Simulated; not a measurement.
# La2MgVO6 (R-3): melt, quench and glass

What does a liquid and a glass of the formula of La2MgVO6 (R-3) look like? Random packing, a short run at 3300 K, a quench and a relaxation.

Program: an electronic-structure code. Level of theory: DFT PBEsol, scalar-relativistic, plane waves, PAW. These are calculated values, not measurements.

3 further runs of the same task are left out: 1 that didn't finish, 2 set aside as unsound or not needed.

## 1. The system as given

The cell holds 10 atoms (La2MgO6V): a = 5.121 Å, b = 5.121 Å, c = 5.121 Å, α = 90.00°, β = 90.00°, γ = 90.00°.

Structure file:

```
CELL_PARAMETERS angstrom
5.12118 0.00000 0.00000
0.00000 5.12118 0.00000
0.00000 0.00000 5.12118
ATOMIC_POSITIONS crystal
La 0.82167 0.35650 0.78944
La 0.37369 0.84434 0.40745
Mg 0.26683 0.06943 0.89597
O 0.79618 0.95266 0.14802
O 0.30143 0.34281 0.71347
O 0.98027 0.92175 0.66568
O 0.99198 0.30139 0.30874
O 0.45178 0.41076 0.27457
O 0.56640 0.63837 0.85201
V 0.89919 0.65271 0.33188
```

The host was relaxed before at PBEsol: a = 5.536 Å, b = 5.536 Å, c = 13.200 Å, α = 90.00°, β = 90.00°, γ = 120.00° (conventional cell), 11.679 Å³/atom.

## 2. Relaxing the overlaps of the random packing

File input.yaml:

```yaml
crystal:
  lattice:
    - [5.1211782482, 0.0, 0.0]
    - [0.0, 5.1211782482, 0.0]
    - [0.0, 0.0, 5.1211782482]
  atoms:
    - { symbol: La, position: [0.8216710738, 0.3564976815, 0.7894395494] }
    - { symbol: La, position: [0.3736949006, 0.8443443775, 0.4074510722] }
    - { symbol: Mg, position: [0.2668339546, 0.0694256722, 0.8959694304] }
    - { symbol: O, position: [0.796184054, 0.9526574837, 0.1480234356] }
    - { symbol: O, position: [0.3014303334, 0.342806582, 0.7134735525] }
    - { symbol: O, position: [0.9802671017, 0.9217489112, 0.6656781799] }
    - { symbol: O, position: [0.9919764979, 0.3013883452, 0.3087380003] }
    - { symbol: O, position: [0.4517821168, 0.4107646357, 0.2745664636] }
    - { symbol: O, position: [0.5664032459, 0.6383732428, 0.8520100646] }
    - { symbol: V, position: [0.8991858023, 0.6527080496, 0.331881917], spin: 0.8 }
basis:
  ecutwfc: 420
kpoints:
  mp_grid: { grid: [1, 1, 1] }
hamiltonian:
  xc: pbesol
scf:
  occupations: { method: gaussian, width: 0.1 }
  lower_state_search: "off"
  convergence: { dr2_threshold: 0.0001 }
output:
  forces: true
  stress: false
  eigenvalues: true
  populations: true
magnetization:
  spin_polarized: true
relax:
  adjacent_minimum: "off"
  f_tol: 0.3
  max_steps: 10
```

Run with:

```
dft run input.yaml --threads 8 --pin off --max-ram 14336MiB --backend cpu --events-out ev --progress --plain --runs-dir out
```

The log of the run:

```text
Warning: scf.convergence.dr2_threshold = 1e-4 eV is looser than this run's default, which is 1e-7 eV or tighter. The error in the forces grows as the threshold's square root, so leave the key out unless less accurate forces are enough
Warning: RAYON_NUM_THREADS=8 ignored (pool sized by the plan → 8); use --threads N
La: projections on atomic orbitals take those of the free atom [Kr 4d10] 4f0 5s2 5p6 5d1 6s2, of charge +0.00 (hamiltonian.pseudopotentials.projection_atoms); the dataset's partial waves leave at most 1.9e-5 of an orbital's norm unspanned inside its sphere
Engine: dft, aarch64-unknown-linux-gnu
Pseudopotentials: kind: paw
Pseudopotential: La, paw, valence charge 11, recommended cutoff 420 eV (normal), La.paw
Pseudopotential: Mg, paw, valence charge 10, recommended cutoff 420 eV (normal), Mg.paw
Pseudopotential: O, paw, valence charge 6, recommended cutoff 420 eV (normal), O.paw
Pseudopotential: V, paw, valence charge 13, recommended cutoff 420 eV (normal), V.paw
Functional definition: PBEsol
  exchange = pbesol_x
  correlation = pbesol_c
Crystal: 10 atoms, lattice volume = 134.310 Å³
Basis set: ecut = 420 eV, 2601 PW (Γ), exchange–correlation on 72×72×72 points (8 copies of the dense FFT grid, shifted against one another)
Bands: 51, of which v1, the nominal top of the filled ones, is band 41 counted from 1 (40 counted from 0)
Symmetry: 1 space group operations
Space group: P1 (ITA 1), of the structure as read, at distance tolerance 5.1e-5 Å
Magnetic group: BNS 1.1 (UNI 1), of the structure as read, at distance tolerance 5.1e-5 Å
k-points: 1
Non-local potential: La, projectors of the file, l = 0: 3, l = 1: 2, l = 2: 2, l = 3: 3
Non-local potential: Mg, projectors of the file, l = 0: 3, l = 1: 2, l = 2: 1
Non-local potential: O, projectors of the file, l = 0: 2, l = 1: 2, l = 2: 1
Non-local potential: V, projectors of the file, l = 0: 3, l = 1: 2, l = 2: 3, l = 3: 1
PAW form: soft (Blöchl's): semilocal exchange-correlation on the pseudo side does not see the compensation charge
PAW frozen core: La, regenerated for the run's functional, and the local potential with it (the file was generated under x = pbe(κ = 0.804, μ = 0.2195149727645171), c = pbe(β = 0.06672455060314922))
PAW frozen core: Mg, regenerated for the run's functional, and the local potential with it (the file was generated under x = pbe(κ = 0.804, μ = 0.2195149727645171), c = pbe(β = 0.06672455060314922))
PAW frozen core: O, regenerated for the run's functional, and the local potential with it (the file was generated under x = pbe(κ = 0.804, μ = 0.2195149727645171), c = pbe(β = 0.06672455060314922))
PAW frozen core: V, regenerated for the run's functional, and the local potential with it (the file was generated under x = pbe(κ = 0.804, μ = 0.2195149727645171), c = pbe(β = 0.06672455060314922))
PAW one-centre angular grid: La, 590 points (default); XC on 64 Gauss nodes
PAW one-centre angular grid: Mg, 110 points (default); XC on 64 Gauss nodes
PAW one-centre angular grid: O, 110 points (default); XC on 64 Gauss nodes
PAW one-centre angular grid: V, 590 points (default); XC on 64 Gauss nodes
Initial density: superposition of atomic densities (chi_scale 0.1, normalization cell, long waves kept (reshape's long-wave potential 0.02 eV rms))
Starting moments: Σ|m| = 0.8 μB on 1 of 10 sites
Initial wavefunctions: pseudopotential atomic-orbital guess
Functional: x = pbesol(κ = 0.804, μ = 0.12345679012345678), c = pbesol(β = 0.046)
SCF iter   1: F=—  HF=-20495.800927 eV  |F-HF|=—  |Δ(HF+E_count)|=         —  Δρ=1.69e-1 (↑1.58e-1 ↓1.69e-1)  dr2=2.26e2  dr2_m=1.19e-1  M=0.579 μB ∫|m|=0.770 μB  β_m=0.30  ethr=3.10e-3  ⟨swp⟩=7.0  Hψ=376  notcnv=0
preconditioner: auto → Resta (q_TF=auto, 2.508 Å⁻¹)  ε∞=9.0  [insulator: Δε(μ)=0.111 eV  Ē_g=8.873 eV  σ=0.100 eV  W_gap=0.57  n_scr=32 (ndim 8)  ℏωp=25.0 eV  f_vac=0.000  D(μ)=8.72/eV (n_scr^D=80)  ε∞_Penn≈9.0]
spin=Collinear: Resta preconditioning applied to the charge; magnetization (m = ρ↑ − ρ↓) channel mixes plain (no charge-response kernel on spin).
SCF iter   2: F=—  HF=-20494.547981 eV  |F-HF|=—  |Δ(HF+E_count)|=    1.25e0  Δρ=1.25e-1 (↑1.25e-1 ↓9.99e-2)  dr2=8.60e1  dr2_m=3.55e-1  M=0.328 μB ∫|m|=0.364 μB  β_m=0.30  ethr=3.10e-3  ⟨swp⟩=10.0  Hψ=472  notcnv=0  defer=5
preconditioner: auto → Kerker (q_TF=auto, 2.508 Å⁻¹)  [metal: Δε(μ)=0.060 eV  Ē_g=11.408 eV  σ=0.100 eV  W_gap=0.33  n_scr=32 (ndim 8)  ℏωp=25.0 eV  f_vac=0.000  D(μ)=10.32/eV (n_scr^D=122)]
spin=Collinear: Kerker preconditioning applied to the charge; magnetization (m = ρ↑ − ρ↓) channel mixes plain (no charge-response kernel on spin).
SCF iter   3: F=—  HF=-20483.193270 eV  |F-HF|=—  |Δ(HF+E_count)|=    1.14e1  Δρ=6.59e-2 (↑6.59e-2 ↓5.37e-2)  dr2=2.50e1  dr2_m=8.97e-2  M=0.730 μB ∫|m|=0.779 μB  β_m=0.30  ethr=3.10e-3  ⟨swp⟩=5.0  Hψ=238  notcnv=0  defer=12
SCF iter   4: F=—  HF=-20492.218171 eV  |F-HF|=—  |Δ(HF+E_count)|=    9.02e0  Δρ=1.72e-1 (↑1.69e-1 ↓1.72e-1)  dr2=2.37e2  dr2_m=6.95e-2  M=0.788 μB ∫|m|=0.804 μB  β_m=0.30  ethr=3.10e-3  ⟨swp⟩=5.5  Hψ=317  notcnv=0  defer=10
SCF iter   5: F=—  HF=-20480.956145 eV  |F-HF|=—  |Δ(HF+E_count)|=    1.13e1  Δρ=4.17e-2 (↑4.17e-2 ↓3.00e-2)  dr2=9.07e0  dr2_m=1.27e-1  M=0.814 μB ∫|m|=0.897 μB  β_m=1.00  ethr=3.10e-3  ⟨swp⟩=4.0  Hψ=203  notcnv=0  defer=10
SCF iter   6: F=—  HF=-20481.684919 eV  |F-HF|=—  |Δ(HF+E_count)|=   7.29e-1  Δρ=5.53e-2 (↑5.53e-2 ↓4.48e-2)  dr2=1.87e1  dr2_m=1.22e-1  M=0.946 μB ∫|m|=1.020 μB  β_m=0.30  ethr=3.10e-3  ⟨swp⟩=4.0  Hψ=211  notcnv=0  defer=10
SCF iter   7: F=—  HF=-20480.377898 eV  |F-HF|=—  |Δ(HF+E_count)|=    1.31e0  Δρ=1.98e-2 (↑1.98e-2 ↓1.01e-2)  dr2=7.88e-1  dr2_m=1.42e-1  M=1.060 μB ∫|m|=1.467 μB  β_m=1.00  ethr=3.10e-3  ⟨swp⟩=4.5  Hψ=190  notcnv=0  defer=10
SCF iter   8: F=—  HF=-20480.456429 eV  |F-HF|=—  |Δ(HF+E_count)|=   7.85e-2  Δρ=1.52e-2 (↑1.07e-2 ↓1.52e-2)  dr2=1.21e0  dr2_m=2.15e-2  M=1.010 μB ∫|m|=1.718 μB  β_m=1.00  ethr=9.73e-4  ⟨swp⟩=3.0  Hψ=133  notcnv=0  defer=10
SCF iter   9: F=—  HF=-20480.473797 eV  |F-HF|=—  |Δ(HF+E_count)|=   1.74e-2  Δρ=1.45e-2 (↑1.45e-2 ↓7.60e-3)  dr2=5.64e-1  dr2_m=6.70e-2  M=1.059 μB ∫|m|=2.119 μB  β_m=1.00  ethr=9.73e-4  ⟨swp⟩=3.5  Hψ=151  notcnv=0  defer=10
SCF iter  10: F=—  HF=-20480.481935 eV  |F-HF|=—  |Δ(HF+E_count)|=   8.14e-3  Δρ=9.47e-3 (↑9.47e-3 ↓4.01e-3)  dr2=1.03e-1  dr2_m=4.44e-2  M=1.003 μB ∫|m|=2.502 μB  β_m=1.00  ethr=6.96e-4  ⟨swp⟩=2.5  Hψ=120  notcnv=0  defer=10
SCF iter  11: F=—  HF=-20480.509879 eV  |F-HF|=—  |Δ(HF+E_count)|=   2.79e-2  Δρ=3.21e-3 (↑3.21e-3 ↓3.12e-3)  dr2=2.14e-2  dr2_m=7.42e-3  M=1.000 μB ∫|m|=2.678 μB  β_m=0.30  ethr=1.27e-4  ⟨swp⟩=2.0  Hψ=133  notcnv=0  defer=10
Mixer restart at iter 11: flushing history
spin-set hold released at iteration 11 (site moments contracting): the magnetisation degrees of freedom join the quasi-Newton model from the next iteration; the mixer history was flushed
SCF iter  12: F=—  HF=-20480.541136 eV  |F-HF|=—  |Δ(HF+E_count)|=   3.13e-2  Δρ=3.67e-3 (↑3.67e-3 ↓2.48e-3)  dr2=1.27e-2  dr2_m=9.55e-3  M=1.000 μB ∫|m|=2.740 μB  β_m=0.65  ethr=2.65e-5  ⟨swp⟩=2.0  Hψ=125  notcnv=0  defer=10
SCF iter  13: F=—  HF=-20480.587908 eV  |F-HF|=—  |Δ(HF+E_count)|=   4.68e-2  Δρ=6.62e-3 (↑4.12e-3 ↓6.62e-3)  dr2=1.60e-1  dr2_m=9.79e-3  M=1.000 μB ∫|m|=2.892 μB  β_m=0.27  ethr=1.56e-5  ⟨swp⟩=2.5  Hψ=190  notcnv=0  defer=10  recentre
SCF iter  14: F=—  HF=-20480.571605 eV  |F-HF|=—  |Δ(HF+E_count)|=   1.63e-2  Δρ=3.17e-3 (↑3.17e-3 ↓2.23e-3)  dr2=8.41e-3  dr2_m=7.56e-3  M=1.000 μB ∫|m|=2.878 μB  β_m=0.54  ethr=1.56e-5  ⟨swp⟩=2.0  Hψ=179  notcnv=0  defer=10
SCF iter  15: F=—  HF=-20480.589871 eV  |F-HF|=—  |Δ(HF+E_count)|=   1.83e-2  Δρ=2.22e-3 (↑2.22e-3 ↓1.92e-3)  dr2=5.80e-3  dr2_m=4.02e-3  M=1.000 μB ∫|m|=3.129 μB  β_m=0.65  ethr=1.04e-5  ⟨swp⟩=4.0  Hψ=208  notcnv=0  defer=9
SCF iter  16: F=—  HF=-20480.592873 eV  |F-HF|=—  |Δ(HF+E_count)|=   3.00e-3  Δρ=1.69e-3 (↑1.69e-3 ↓1.26e-3)  dr2=2.38e-3  dr2_m=2.15e-3  M=1.000 μB ∫|m|=3.201 μB  β_m=0.82  ethr=7.16e-6  ⟨swp⟩=2.0  Hψ=155  notcnv=0  defer=9
SCF iter  17: F=—  HF=-20480.596620 eV  |F-HF|=—  |Δ(HF+E_count)|=   3.75e-3  Δρ=3.37e-3 (↑3.37e-3 ↓5.45e-4)  dr2=2.11e-2  dr2_m=3.37e-3  M=1.000 μB ∫|m|=3.279 μB  β_m=0.81  ethr=2.94e-6  ⟨swp⟩=2.0  Hψ=174  notcnv=0  defer=9  recentre
SCF iter  18: F=—  HF=-20480.596188 eV  |F-HF|=—  |Δ(HF+E_count)|=   4.31e-4  Δρ=1.20e-3 (↑1.20e-3 ↓8.17e-4)  dr2=4.74e-3  dr2_m=2.57e-4  M=1.000 μB ∫|m|=3.336 μB  β_m=0.78  ethr=2.94e-6  ⟨swp⟩=2.0  Hψ=150  notcnv=0  defer=9
SCF iter  19: F=—  HF=-20480.596355 eV  |F-HF|=—  |Δ(HF+E_count)|=   1.66e-4  Δρ=1.54e-3 (↑1.54e-3 ↓3.30e-4)  dr2=6.00e-3  dr2_m=5.73e-4  M=1.000 μB ∫|m|=3.397 μB  β_m=0.65  ethr=2.94e-6  ⟨swp⟩=2.0  Hψ=155  notcnv=0  defer=9
SCF iter  20: F=—  HF=-20480.595997 eV  |F-HF|=—  |Δ(HF+E_count)|=   3.58e-4  Δρ=4.77e-4 (↑4.77e-4 ↓2.08e-4)  dr2=8.07e-4  dr2_m=6.02e-5  M=1.000 μB ∫|m|=3.389 μB  β_m=0.61  ethr=2.94e-6  ⟨swp⟩=2.0  Hψ=114  notcnv=0  defer=9
SCF iter  21: F=—  HF=-20480.595933 eV  |F-HF|=—  |Δ(HF+E_count)|=   6.36e-5  Δρ=1.81e-4 (↑1.81e-4 ↓9.21e-5)  dr2=1.06e-4  dr2_m=1.11e-5  M=1.000 μB ∫|m|=3.397 μB  β_m=0.73  ethr=9.96e-7  ⟨swp⟩=2.0  Hψ=106  notcnv=0  defer=9
SCF iter  22: F=-20480.595871 eV  HF=-20480.595935 eV  |F-HF|=6.37e-5  |Δ(HF+E_count)|=   1.84e-6  Δρ=1.12e-4 (↑1.12e-4 ↓9.94e-5)  dr2=7.59e-5  dr2_m=1.46e-6  M=1.000 μB ∫|m|=3.396 μB  ethr=1.23e-7  ⟨swp⟩=17.5  Hψ=581  notcnv=0
SCF 1 converged in 22 iterations: F = -20480.595871 eV  dr2 = 7.59e-5
relax step   1: F+E_penalty+E_count = -20480.59587111 eV  Δ(F+E_penalty+E_count) = +0.000e0 eV  max|allowed force component| = 4.461e0 eV/Å  Δτ_max = 0.0000 Å  (22 SCF iters, accepted)
[... 19 lines left out ...]
relax step   2: F+E_penalty+E_count = -20484.03321537 eV  Δ(F+E_penalty+E_count) = -3.437e0 eV  max|allowed force component| = 3.071e0 eV/Å  Δτ_max = 0.1950 Å  (12 SCF iters, accepted)
[... 47 lines left out ...]
relax step   5: F+E_penalty+E_count = -20489.89354298 eV  Δ(F+E_penalty+E_count) = -1.175e0 eV  max|allowed force component| = 1.173e0 eV/Å  Δτ_max = 0.1949 Å  (8 SCF iters, accepted)
[... 61 lines left out ...]
relax step  10: F+E_penalty+E_count = -20493.99354990 eV  Δ(F+E_penalty+E_count) = -6.874e-1 eV  max|allowed force component| = 7.805e-1 eV/Å  Δτ_max = 0.1912 Å  (7 SCF iters, accepted)
Step failed. What follows is not a result of the run: it is the report of the last solve that finished, which converged after 7 SCF iterations.
Magnetization: 1.0000 μB (41.0000 up, 40.0000 down)
Absolute magnetization: 1.1012 μB (∫|ρ↑−ρ↓|, with the PAW one-centre terms)
Spin contamination: 0.0028 ħ² per cell (⟨S²⟩ above its minimum at these occupations)
Per-site moments (μB) at R_I (Å): [(0.007861029208233746, 0.8997923519802047), (0.06783516477781583, 0.9131851688921407), (0.0005541534674926125, 0.7965970080454573), (-0.010605088804597346, 0.7261069411562933), (0.009759074252652024, 0.7974291981652474), (0.0034076431710305687, 0.7082600520321535), (0.06961333772811798, 0.7094818902400055), (0.020940842918559074, 0.7339894344896262), (0.010739400064124025, 0.810042829617554), (0.40685816876556213, 0.7082600520321535)]
Free energy (F): -20493.993550 eV
Harris-Foulkes:  -20493.993562 eV  (|F-HF|=1.18e-5)
Internal energy: -20493.993550 eV  (E = F + TS)
E sigma→0 (E₀):  -20493.993550 eV
Fermi energy:    11.535449 eV
--- Per-component energies (eV) ---
  E_band       = -566.026392
  E_kinetic    = 1861.063283
  E_local      = -6073.766196  (includes V_loc(G=0)·N_el)
  E_nonlocal   = 538.827844
  E_hartree    = 2370.434639
  E_xc         = -877.845598
  E_vxc        = -1065.282067  (∫ρ·V_xc dr)
  E_paw        = -12940.142458  (= ΣΔE_a)
  E_vpaw       = -567.749605  (= ΣTr[D̂ρ^β])
  E_aug_tail   = 0.014929  (compensation charges beyond the density's cutoff)
  E_ewald      = -5373.339281
  E_core_change = 0.759288  (= ΣΔE_core)
  E_smearing   = -0.000000  (= −TS)
  E_closure    = -0.000000  (closes the sum)
  Σ components = -20493.993550   (vs F -20493.993550, Δ=0.00e0)
--- Forces (eV/Å), atoms counted from 1 ---
  atom   1  La     0.05762581     0.24331141     0.03975787
  atom   2  La     0.55448151     0.34245880    -0.47967071
  atom   3  Mg    -0.19873545    -0.62456667    -0.01721898
  atom   4  O     -0.10458826     0.27337517     0.09634949
  atom   5  O     -0.31097256    -0.33089320     0.05386454
  atom   6  O     -0.21446303    -0.10317625    -0.00378803
  atom   7  O     -0.59713603     0.77415083    -0.75965569
  atom   8  O      0.54254452     0.26509122     0.78034368
  atom   9  O     -0.06083090    -0.10340128     0.28307635
  atom  10  V      0.33422402    -0.73135405     0.00552550
  max |Σ_I F_I| component: 5.00e-3 eV/Å
--- Band table (eV) ---
[... 2 lines left out ...]
End of that report.
Error: geometry relaxation did not converge after 10 steps: max|allowed force component| = 7.80e-1 eV/Å (threshold 3.0e-1). Raise `relax.max_steps` over both its present limit and 10, loosen `relax.f_tol`, or start from a geometry closer to equilibrium. Where this run's directory can be resumed (`checkpoint.write`), a resume goes on for up to `relax.max_steps` more
```

It took 7.3 s on 8 threads of Arm Neoverse V1, shared host; peak memory 0.41 GiB.

Relaxation path:

```tsv
step	energy from step 1 (eV/cell)	largest force component (eV/Å)
1	0.0000	4.4608
2	-3.4373	3.0714
3	-6.3873	2.3525
4	-8.1227	1.3737
5	-9.2977	1.1729
6	-10.3525	1.5398
7	-11.1664	1.1457
8	-11.9252	0.9473
9	-12.7103	1.0831
10	-13.3977	0.7805
```

Step 1 is the start. The run ended unconverged after 10 steps.

Largest move: O7, 1.41 Å.

## 3. The hot run at 3300 K

File input.yaml:

```yaml
crystal:
  lattice:
    - [5.1211782482, 0.0, 0.0]
    - [0.0, 5.1211782482, 0.0]
    - [0.0, 0.0, 5.1211782482]
  atoms:
    - { symbol: La, position: [0.7025844104, 0.3477590339, 0.8598491961] }
    - { symbol: La, position: [0.3762462282, 0.8539368848, 0.418710089] }
    - { symbol: Mg, position: [0.1612953035, -0.074816767, 0.9078932181] }
    - { symbol: O, position: [0.8871579507, 1.003963102, 0.1546208629] }
    - { symbol: O, position: [0.3067544077, 0.1899892862, 0.6815894372] }
    - { symbol: O, position: [0.9322288287, 0.757054102, 0.6599862056] }
    - { symbol: O, position: [1.1101755738, 0.515525114, 0.1839211514] }
    - { symbol: O, position: [0.6190825326, 0.4803771478, 0.3212487284] }
    - { symbol: O, position: [0.474093047, 0.7071513282, 0.8671842269] }
    - { symbol: V, position: [0.8798108134, 0.7097757242, 0.3322282329], spin: 0.8 }
basis:
  ecutwfc: 420
kpoints:
  mp_grid: { grid: [1, 1, 1] }
hamiltonian:
  xc: pbesol
scf:
  occupations: { method: gaussian, width: 0.1 }
  lower_state_search: "off"
  convergence: { dr2_threshold: 1.0e-06 }
output:
  forces: true
  stress: true
  eigenvalues: true
  populations: true
magnetization:
  spin_polarized: true
md:
  timestep: 2.0
  n_steps: 240
  ensemble: nvt_langevin
  friction: 0.04
  temperature: 3300
  initial_velocities: maxwell_boltzmann
  seed: 867762
```

Run with:

```
dft run input.yaml --threads 8 --pin off --max-ram 14336MiB --backend cpu --events-out ev --progress --plain --runs-dir out
```

The log of the run, shortened:

```text
Warning: md: disabling space-group detection — thermal motion breaks the input geometry's symmetry, so no spatial operation reduces the k-mesh or symmetrises the density; time reversal is kept, so that k and −k are solved as one point where they differ and the mesh holds both, and exact [...]
Warning: scf.convergence.dr2_threshold = 1e-6 eV is looser than this run's default, which is 1e-7 eV or tighter. The error in the forces grows as the threshold's square root, so leave the key out unless less accurate forces are enough
Warning: output.stress: scf.convergence.dr2_threshold = 1e-6 eV is looser than the 1e-9 eV advised for a printed stress (1e-10 eV for each atom of the cell: 10). What an SCF threshold leaves in a stress goes as its square root, and in the free energy as the threshold itself, and one [...]
Warning: RAYON_NUM_THREADS=8 ignored (pool sized by the plan → 8); use --threads N
[...]
SCF iter   1: F=—  HF=-20498.068520 eV  |F-HF|=—  |Δ(HF+E_count)|=         —  Δρ=6.36e-2 (↑5.66e-2 ↓6.36e-2)  dr2=2.85e1  dr2_m=1.71e-1  M=0.836 μB ∫|m|=0.968 μB  β_m=0.30  ethr=3.10e-3  ⟨swp⟩=4.5  Hψ=367  notcnv=0
[...]
spin=Collinear: Resta preconditioning applied to the charge; magnetization (m = ρ↑ − ρ↓) channel mixes plain (no charge-response kernel on spin).
[...]
spin-set hold released at iteration 6 (site moments contracting): the magnetisation degrees of freedom join the quasi-Newton model from the next iteration; the mixer history was flushed
[...]
md step     0: t =     0.00 fs  T =  2970.0 K  F+E_penalty+E_count = -20493.99356730 eV  E_kin = 3.839022 eV  P_inst = 12.2162 GPa  (14 SCF iters)
[...]
md step     4: t =     8.00 fs  T =  4248.5 K  F+E_penalty+E_count = -20492.77260569 eV  E_kin = 5.491597 eV  P_inst = 14.6461 GPa  (8 SCF iters)
md step     5: t =    10.00 fs  T =  3732.4 K  F+E_penalty+E_count = -20492.24983893 eV  E_kin = 4.824529 eV  P_inst = 14.1629 GPa  (8 SCF iters)
```

## 4. The output, continued: melt, thermostat set to 3300 K

The log, continued, shortened:

```text
md step     6: t =    12.00 fs  T =  3135.6 K  F+E_penalty+E_count = -20491.83566676 eV  E_kin = 4.053040 eV  P_inst = 13.2316 GPa  (8 SCF iters)
[...]
md step    40: t =    80.00 fs  T =  3950.6 K  F+E_penalty+E_count = -20491.82903751 eV  E_kin = 5.106500 eV  P_inst = 18.4836 GPa  (9 SCF iters)
[...]
md step    74: t =   148.00 fs  T =  2927.9 K  F+E_penalty+E_count = -20492.12573872 eV  E_kin = 3.784617 eV  P_inst = 13.4229 GPa  (9 SCF iters)
[...]
md step   108: t =   216.00 fs  T =  4935.2 K  F+E_penalty+E_count = -20492.33059062 eV  E_kin = 6.379276 eV  P_inst = 16.1676 GPa  (9 SCF iters)
[...]
md step   140: t =   280.00 fs  T =  4379.8 K  F+E_penalty+E_count = -20490.18925550 eV  E_kin = 5.661321 eV  P_inst = 0.6379 GPa  (11 SCF iters)
md step   141: t =   282.00 fs  T =  4336.0 K  F+E_penalty+E_count = -20490.41575073 eV  E_kin = 5.604665 eV  P_inst = 1.0479 GPa  (11 SCF iters)
```

## 5. The log goes on: melt, thermostat set to 3300 K

Output, continued, shortened:

```text
md step   142: t =   284.00 fs  T =  4046.9 K  F+E_penalty+E_count = -20490.75718375 eV  E_kin = 5.230995 eV  P_inst = 0.8785 GPa  (11 SCF iters)
[...]
md step   166: t =   332.00 fs  T =  4637.9 K  F+E_penalty+E_count = -20493.04450707 eV  E_kin = 5.994919 eV  P_inst = 12.0689 GPa  (10 SCF iters)
[...]
--- Forces (eV/Å), atoms counted from 1 ---
  atom   1  La     1.00073064     1.76930682    -0.68849526
  atom   2  La    -2.19907953     2.12475066     0.64246176
  atom   3  Mg     0.18469446     1.34917405    -3.91609506
  atom   4  O      0.78284935    -2.35376428    -0.49414205
  atom   5  O     -0.93541735    -2.68159734     0.25188437
  atom   6  O      2.40869296     0.48482243     0.76964050
  atom   7  O     -2.72675039    -2.42403426     4.16522409
  atom   8  O      2.78023220     3.28052336    -0.46642271
[...]
```

## 6. The log goes on: melt, thermostat set to 3300 K

Output, continued, shortened:

```text
  atom  10  V     -3.46488633    -3.68272819     1.12330765
[...]
--- Stress (GPa, compression-positive) ---
       -2.061605       3.498845       1.132240
        3.498883       2.165071       0.080874
        1.132262       0.080854      17.663862
  P = ⅓ Tr σ = 5.9224 GPa (59.224 kbar)
--- Band table (eV) ---
[...]
--- MD trajectory: 240 steps, t = 0.0 → 480.0 fs ---
  final state: T = 3967.7 K   F+E_penalty+E_count = -20490.70389411 eV   E_kin = 5.128713 eV
--- Löwdin populations: 10 sites ---
  site symbol       q [e]    m [muB]
     0     La     10.2203     0.0638
     1     La     10.7246     0.1312
     2     Mg      8.3420     0.0019
     3      O      6.4828    -0.0213
     4      O      6.4252     0.0037
     5      O      6.5861    -0.0312
     6      O      6.9291     0.0768
     7      O      6.5180    -0.0353
     8      O      6.6887    -0.0194
     9      V     11.7300     0.8114
  spilling = 0.004361 (of n_electrons = 81.000000)
```

Run time: 2.6 min. Hardware: 8 threads of Arm Neoverse V1, shared host; peak memory 0.44 GiB.

[end of part 1 of 4]
